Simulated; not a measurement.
# CHGaP (quartet): correlated methods under varied settings

What do other methods and options give for CHGaP (quartet) at this geometry, and how long do they take?

Computed with an electronic-structure code, Gaussian basis. Level: the settings change from run to run.

39 further runs of the same task are left out: 1 for a known fault of the program, 22 that didn't finish, 16 set aside as unsound or not needed.

### Step 1. The system

The geometry is a PBE0/def2-TZVP stationary point (not a proven minimum). No spin-orbit coupling is included. The filled d shell of Ga may be among the frozen orbitals whatever the setting's name suggests; the logs give the count.

4 atoms, charge 0, spin multiplicity 4.

Atoms are counted from 1 here; the program's logs count them from 0.

Bond lengths: C1–Ga2 1.847 Å, C1–H4 1.082 Å, Ga2–P3 2.156 Å. Angles: Ga2–C1–H4 158.5°, C1–Ga2–P3 175.1°.

Coordinates:

```xyz
4

C     0.00001   -0.13548    1.20254
Ga    0.00004   -0.01010   -0.64019
P     0.00002   -0.04680   -2.79562
H    -0.00007    0.19237    2.23327
```

### Step 2. MP2 on UHF/cc-pVDZ

The input, in.yaml:

```yaml
crystal:
  periodic: [false, false, false]
  atoms:
    - {symbol: C, position_ang: [0.000013, -0.135477, 1.202538]}
    - {symbol: Ga, position_ang: [0.000043, -0.010099, -0.640185]}
    - {symbol: P, position_ang: [0.000015, -0.046795, -2.795622]}
    - {symbol: H, position_ang: [-0.000072, 0.192371, 2.233269]}
basis:
  gaussian: {orbitals: cc-pVDZ}
magnetization: {spin_polarized: true, initial_magnetization: 3}
correlation: {method: mp2, electrons: outside_noble_gas}
scf: {lower_state_search: off}
```

The run is started by

```bash
$ dft run in.yaml --threads 1 --pin off --events-out ev --progress --plain --max-ram 2393MiB
```

Output:

```text
Functional definition: HF
  name "HF"
  cite "Fock, Z. Phys. 61, 126 (1930) doi:10.1007/BF01340294"
  parent pbe
  exchange = exact_x
  correlation = 0
these checks for a lower state are left out or cut short: stability, starts, cluster_reference, orbital_swaps, neighbouring_geometries, increment
693 factors; integrals over basis functions are off by at most 6.3e-4 eV
mean field evaluation 1: about -62646.0362 eV, gradient 1.3e1 eV
mean field evaluation 2: about -62646.0612 eV, gradient 1.3e1 eV
mean field evaluation 4: about -62648.1207 eV, gradient 2.9e0 eV
mean field evaluation 8: about -62648.4135 eV, gradient 1.9e-1 eV
mean field -62648.41441510 eV, -2302.2867651345 hartree, gradient 3.0e-6 eV, S^2 4.005175; 0 other end points of the search recorded, 0 dependent functions left out
20 core orbitals not correlated: weight in the atoms' cores, before any rotation towards them, 0.987 or more for the frozen orbitals, at most 0.010 for the correlated occupied ones
reference -62648.41441510 eV, -2302.2867651345 hartree; 8, 5 occupied and 36, 39 virtual orbitals, 693 factors
second order -5.89799947 eV of doubles, -0.00000000 eV of singles
Total energy: -62654.31241458 eV, -2302.5035126174 hartree
Checks for a lower state left out: stability, starts, cluster_reference, orbital_swaps, neighbouring_geometries, increment
```

It took 6 s on 1 thread of Intel Xeon at 2.50GHz, shared host.

From the report: ⟨S²⟩ of the determinant 4.005 (pure quartet: 3.75).

### Step 3. CCSD on ROHF/6-31G

in.yaml: that of step 2 with these lines changed.

```diff
@@ -8,5 +8,6 @@
 basis:
-  gaussian: {orbitals: cc-pVDZ}
-magnetization: {spin_polarized: true, initial_magnetization: 3}
-correlation: {method: mp2, electrons: outside_noble_gas}
+  gaussian: {orbitals: 6-31G}
+magnetization: {spin_polarized: false, initial_magnetization: 3}
+correlation: {method: ccsd, electrons: outside_noble_gas}
 scf: {lower_state_search: off}
+output: {forces: true}
```

Same command.

Output, cut to the lines that bear on the results:

```text
Functional definition: HF
  name "HF"
  cite "Fock, Z. Phys. 61, 126 (1930) doi:10.1007/BF01340294"
  parent pbe
[...]
552 factors; integrals over basis functions are off by at most 2.6e-4 eV
[...]
mean field -62638.69918407 eV, -2301.9297369795 hartree, gradient 5.2e-9 eV, S^2 3.750000; 0 other end points of the search recorded, 0 dependent functions left out
20 core orbitals not correlated: weight in the atoms' cores, before any rotation towards them, 0.975 or more for the frozen orbitals, at most 0.017 for the correlated occupied ones
reference -62638.69918407 eV, -2301.9297369795 hartree; 8, 5 occupied and 25, 28 virtual orbitals, 552 factors
second order -3.29900134 eV of doubles, -0.10688270 eV of singles
cycle   1  -3.87340486 eV  change   -4.6e-1 eV  update   1.1e-1
[...]
cycle  17  -4.32187203 eV  change   -2.7e-9 eV  update   2.6e-9
[...]
Total energy: -62643.02105610 eV, -2302.0885628470 hartree
Atom 0 at     0.000013    -0.135477     1.202538 Å, force     0.000018    -0.180208     0.554413 eV/Å
Atom 1 at     0.000043    -0.010099    -0.640185 Å, force    -0.000005     0.122310     0.730416 eV/Å
Atom 2 at     0.000015    -0.046795    -2.795622 Å, force     0.000000    -0.042788    -1.585166 eV/Å
Atom 3 at    -0.000072     0.192371     2.233269 Å, force    -0.000013     0.100686     0.300337 eV/Å
Dipole moment:     0.000000     0.049498     0.546933 e Å
Checks for a lower state left out: starts, cluster_reference, orbital_swaps, neighbouring_geometries, increment
```

Run time: 32 s. Hardware: 1 thread of Intel Xeon at 2.50GHz, shared host.

From the report: correlation -4.3219 eV; T1 0.069; largest double amplitude 0.11.

### Step 4. BCCD on ROHF/def2-SVP

in.yaml: that of step 3 with these lines changed.

```diff
@@ -8,6 +8,5 @@
 basis:
-  gaussian: {orbitals: 6-31G}
+  gaussian: {orbitals: def2-SVP}
 magnetization: {spin_polarized: false, initial_magnetization: 3}
-correlation: {method: ccsd, electrons: outside_noble_gas}
+correlation: {method: bccd, electrons: outside_noble_gas}
 scf: {lower_state_search: off}
-output: {forces: true}
```

The command is unchanged.

Output, cut to the lines that bear on the results:

```text
Functional definition: HF
  name "HF"
  cite "Fock, Z. Phys. 61, 126 (1930) doi:10.1007/BF01340294"
  parent pbe
[...]
676 factors; integrals over basis functions are off by at most 9.9e-4 eV
[...]
mean field -62638.22382224 eV, -2301.9122677542 hartree, gradient 1.6e-6 eV, S^2 3.750000; 0 other end points of the search recorded, 0 dependent functions left out
20 core orbitals not correlated: weight in the atoms' cores, before any rotation towards them, 0.992 or more for the frozen orbitals, at most 0.010 for the correlated occupied ones
reference -62638.22382224 eV, -2301.9122677542 hartree; 8, 5 occupied and 41, 44 virtual orbitals, 676 factors
second order -6.13080783 eV of doubles, -0.16995506 eV of singles
cycle   1  -7.05007073 eV  change   -7.5e-1 eV  update   9.9e-2
[...]
cycle  16  -7.41541979 eV  change   -6.8e-6 eV  update   7.5e-6
Total energy: -62645.63924203 eV, -2302.1847794051 hartree
Checks for a lower state left out: stability, starts, cluster_reference, orbital_swaps, neighbouring_geometries, increment
```

Run time: 12 s. Hardware: 1 thread of Intel Xeon at 2.50GHz, shared host.

From the report: correlation -7.4154 eV; largest double amplitude 0.10.

### Step 5. MP2 on ROHF/cc-pVDZ

in.yaml: that of step 4 with these lines changed.

```diff
@@ -8,5 +8,6 @@
 basis:
-  gaussian: {orbitals: def2-SVP}
+  gaussian: {orbitals: cc-pVDZ}
 magnetization: {spin_polarized: false, initial_magnetization: 3}
-correlation: {method: bccd, electrons: outside_noble_gas}
+correlation: {method: mp2, electrons: valence}
 scf: {lower_state_search: off}
+output: {forces: true}
```

Launched as before.

Output, cut to the lines that bear on the results:

```text
Functional definition: HF
  name "HF"
  cite "Fock, Z. Phys. 61, 126 (1930) doi:10.1007/BF01340294"
  parent pbe
[...]
693 factors; integrals over basis functions are off by at most 6.3e-4 eV
[...]
mean field -62648.00707076 eV, -2302.2717955060 hartree, gradient 1.3e-8 eV, S^2 3.750000; 0 other end points of the search recorded, 0 dependent functions left out
15 core orbitals not correlated: weight in the atoms' cores, before any rotation towards them, 1.000 or more for the frozen orbitals, at most 0.000 for the correlated occupied ones
reference -62648.00707076 eV, -2302.2717955060 hartree; 13, 10 occupied and 36, 39 virtual orbitals, 693 factors
second order -6.77810424 eV of doubles, -0.16970401 eV of singles
[...]
Total energy: -62654.95487901 eV, -2302.5271227500 hartree
Atom 0 at     0.000013    -0.135477     1.202538 Å, force     0.000028    -0.141658     0.747601 eV/Å
Atom 1 at     0.000043    -0.010099    -0.640185 Å, force    -0.000027     0.005328    -0.969617 eV/Å
Atom 2 at     0.000015    -0.046795    -2.795622 Å, force     0.000022     0.028128    -0.159007 eV/Å
Atom 3 at    -0.000072     0.192371     2.233269 Å, force    -0.000023     0.108202     0.381022 eV/Å
Dipole moment:     0.000004     0.059040     0.642548 e Å
Checks for a lower state left out: starts, cluster_reference, orbital_swaps, neighbouring_geometries, increment
```

It took 12 s on 1 thread of Intel Xeon at 2.50GHz, shared host.

### Step 6. MRCISD+Q(3,4)/STO-3G

in.yaml: that of step 5 with these lines changed.

```diff
@@ -8,6 +8,4 @@
 basis:
-  gaussian: {orbitals: cc-pVDZ}
+  gaussian: {orbitals: STO-3G}
 magnetization: {spin_polarized: false, initial_magnetization: 3}
-correlation: {method: mp2, electrons: valence}
-scf: {lower_state_search: off}
-output: {forces: true}
+correlation: {method: fic_mrcisd_q, electrons: outside_noble_gas, active_space: {window: {electrons: 3, orbitals: 4}}}
```

Launched as before.

Output, cut to the lines that bear on the results:

```text
Functional definition: HF
  name "HF"
  cite "Fock, Z. Phys. 61, 126 (1930) doi:10.1007/BF01340294"
  parent pbe
[...]
351 factors; integrals over basis functions are off by at most 3.2e-5 eV
[...]
mean field -61925.18698697 eV, -2275.7086473717 hartree, gradient 4.2e-6 eV, S^2 3.750000; 17 other end points of the search recorded, 0 dependent functions left out
reference -61925.18698697 eV, -2275.7086473717 hartree; 28, 25 occupied and 5, 8 virtual orbitals, 351 factors
state -61925.18698697 eV, -2275.7086473717 hartree
contracted CI cycle   1: correlation 0.00000000 eV, 0.0000000000 hartree, residual 1.22e1 eV
contracted CI cycle   2: correlation -4.10221075 eV, -0.1507534646 hartree, residual 3.31e0 eV
contracted CI cycle   3: correlation -4.53320962 eV, -0.1665923808 hartree, residual 1.38e0 eV
contracted CI cycle   4: correlation -4.62028070 eV, -0.1697921840 hartree, residual 8.55e-1 eV
[...]
contracted CI cycle   6: correlation -3.28911460 eV, -0.1208727319 hartree, residual 9.25e-2 eV
contracted CI cycle   7: correlation -3.28949111 eV, -0.1208865686 hartree, residual 3.92e-2 eV
contracted CI cycle   8: correlation -3.28955279 eV, -0.1208888352 hartree, residual 1.53e-2 eV
contracted CI cycle   9: correlation -3.28956078 eV, -0.1208891290 hartree, residual 6.49e-3 eV
contracted CI cycle  10: correlation -3.28956212 eV, -0.1208891781 hartree, residual 2.24e-3 eV
contracted CI cycle  11: correlation -3.28956229 eV, -0.1208891843 hartree, residual 9.46e-4 eV
contracted CI cycle  12: correlation -3.28956232 eV, -0.1208891854 hartree, residual 3.65e-4 eV
state -61922.85391422 eV, -2275.6229085298 hartree; corrected -61926.77695539 eV, -2275.7670776334 hartree
state -61925.18698697 eV, -2275.7086473717 hartree; corrected -61930.94622566 eV, -2275.9202954899 hartree
WARN: 1 active orbitals are nearly empty or full. The corrections depend on them more than the energy does, and are more stable in an active space without them
Total energy: -61930.94622566 eV, -2275.9202954899 hartree
```

Wall time 56 s (1 thread of Intel Xeon at 2.50GHz, shared host).

From the report: 4 determinants; active occupations 1.00, 1.00, 1.00, 0.00. The report marks this result as in doubt.

### Step 7. CISD/cc-pVDZ

in.yaml: that of step 6 with these lines changed.

```diff
@@ -8,4 +8,5 @@
 basis:
-  gaussian: {orbitals: STO-3G}
+  gaussian: {orbitals: cc-pVDZ}
 magnetization: {spin_polarized: false, initial_magnetization: 3}
-correlation: {method: fic_mrcisd_q, electrons: outside_noble_gas, active_space: {window: {electrons: 3, orbitals: 4}}}
+correlation: {active_space: {ras: {orbitals: [5, 3, 36], electrons: 13, max_holes: 2, max_particles: 2}, fixed_orbitals: true}}
+scf: {lower_state_search: off}
```

Same command.

Output, cut to the lines that bear on the results:

```text
Functional definition: HF
  name "HF"
  cite "Fock, Z. Phys. 61, 126 (1930) doi:10.1007/BF01340294"
  parent pbe
[...]
693 factors; integrals over basis functions are off by at most 6.3e-4 eV
[...]
mean field -62648.00707076 eV, -2302.2717955060 hartree, gradient 1.6e-6 eV, S^2 3.750000; 0 other end points of the search recorded, 0 dependent functions left out
reference -62648.00707076 eV, -2302.2717955060 hartree; 28, 25 occupied and 36, 39 virtual orbitals, 693 factors
state -62654.67479899 eV, -2302.5168299991 hartree
Total energy: -62654.67479899 eV, -2302.5168299991 hartree
Checks for a lower state left out: stability, starts, cluster_reference, orbital_swaps, neighbouring_geometries, increment
```

Run time: 59 s. Hardware: 1 thread of Intel Xeon at 2.50GHz, shared host.

From the report: 428,374 determinants.

### Step 8. BCCD on ROHF/cc-pVDZ

in.yaml: that of step 7 with these lines changed.

```diff
@@ -10,3 +10,5 @@
 magnetization: {spin_polarized: false, initial_magnetization: 3}
-correlation: {active_space: {ras: {orbitals: [5, 3, 36], electrons: 13, max_holes: 2, max_particles: 2}, fixed_orbitals: true}}
+correlation: {method: bccd, electrons: outside_noble_gas}
+accuracy: high
 scf: {lower_state_search: off}
+output: {forces: true}
```

Same command.

Output, cut to the lines that bear on the results:

```text
Functional definition: HF
  name "HF"
  cite "Fock, Z. Phys. 61, 126 (1930) doi:10.1007/BF01340294"
  parent pbe
[...]
1287 factors; integrals over basis functions are off by at most 4.4e-9 eV
[...]
mean field -62648.00726364 eV, -2302.2718025941 hartree, gradient 7.2e-8 eV, S^2 3.750000; 0 other end points of the search recorded, 0 dependent functions left out
20 core orbitals not correlated: weight in the atoms' cores, before any rotation towards them, 0.988 or more for the frozen orbitals, at most 0.010 for the correlated occupied ones
reference -62648.00726364 eV, -2302.2718025941 hartree; 8, 5 occupied and 36, 39 virtual orbitals, 1287 factors
second order -6.18766373 eV of doubles, -0.16903207 eV of singles
cycle   1  -7.13373401 eV  change   -7.7e-1 eV  update   9.7e-2
[...]
cycle  46  -7.49266226 eV  change   1.5e-10 eV  update  5.4e-10
[...]
Total energy: -62655.49992589 eV, -2302.5471528533 hartree
Atom 0 at     0.000013    -0.135477     1.202538 Å, force     0.000032    -0.205268     0.440189 eV/Å
Atom 1 at     0.000043    -0.010099    -0.640185 Å, force    -0.000022     0.077362    -0.235329 eV/Å
Atom 2 at     0.000015    -0.046795    -2.795622 Å, force     0.000016    -0.017002    -0.716861 eV/Å
Atom 3 at    -0.000072     0.192371     2.233269 Å, force    -0.000027     0.144908     0.512001 eV/Å
Dipole moment:     0.000002     0.049757     0.470822 e Å
Checks for a lower state left out: starts, cluster_reference, orbital_swaps, neighbouring_geometries, increment
```

Run time: 73 s. Hardware: 1 thread of Intel Xeon at 2.50GHz, shared host; peak memory 0.45 GiB.

From the report: correlation -7.4927 eV; largest double amplitude 0.09.

### Step 9. The runs in one table

 † marks a result that the program doubts.

| level | correlated | functions | energy (eV) | time |
| --- | --- | --- | --- | --- |
| MP2 on UHF/cc-pVDZ | outside noble gas | 64 | -62654.3124 | 6 s |
| CCSD on ROHF/6-31G | outside noble gas | 53 | -62643.0211 | 32 s |
| BCCD on ROHF/def2-SVP | outside noble gas | 69 | -62645.6392 | 12 s |
| MP2 on ROHF/cc-pVDZ | valence | 64 | -62654.9549 | 12 s |
| MRCISD+Q(3,4)/STO-3G † | outside noble gas | 33 | -61930.9462 | 56 s |
| CISD/cc-pVDZ | outside noble gas | 64 | -62654.6748 | 59 s |
| BCCD on ROHF/cc-pVDZ | outside noble gas | 64 | -62655.4999 | 73 s |

### Step 10. What came out

| quantity | value |
| --- | --- |
| runs | 7 |
| quickest | MP2 on UHF/cc-pVDZ, 6 s |
| slowest | BCCD on ROHF/cc-pVDZ, 73 s |

Total energies in different bases, with other cores or another treatment of relativity can't be set against each other. BCCD on ROHF/cc-pVDZ took 12 times as long as MP2 on UHF/cc-pVDZ; the jobs differ in more than the method.
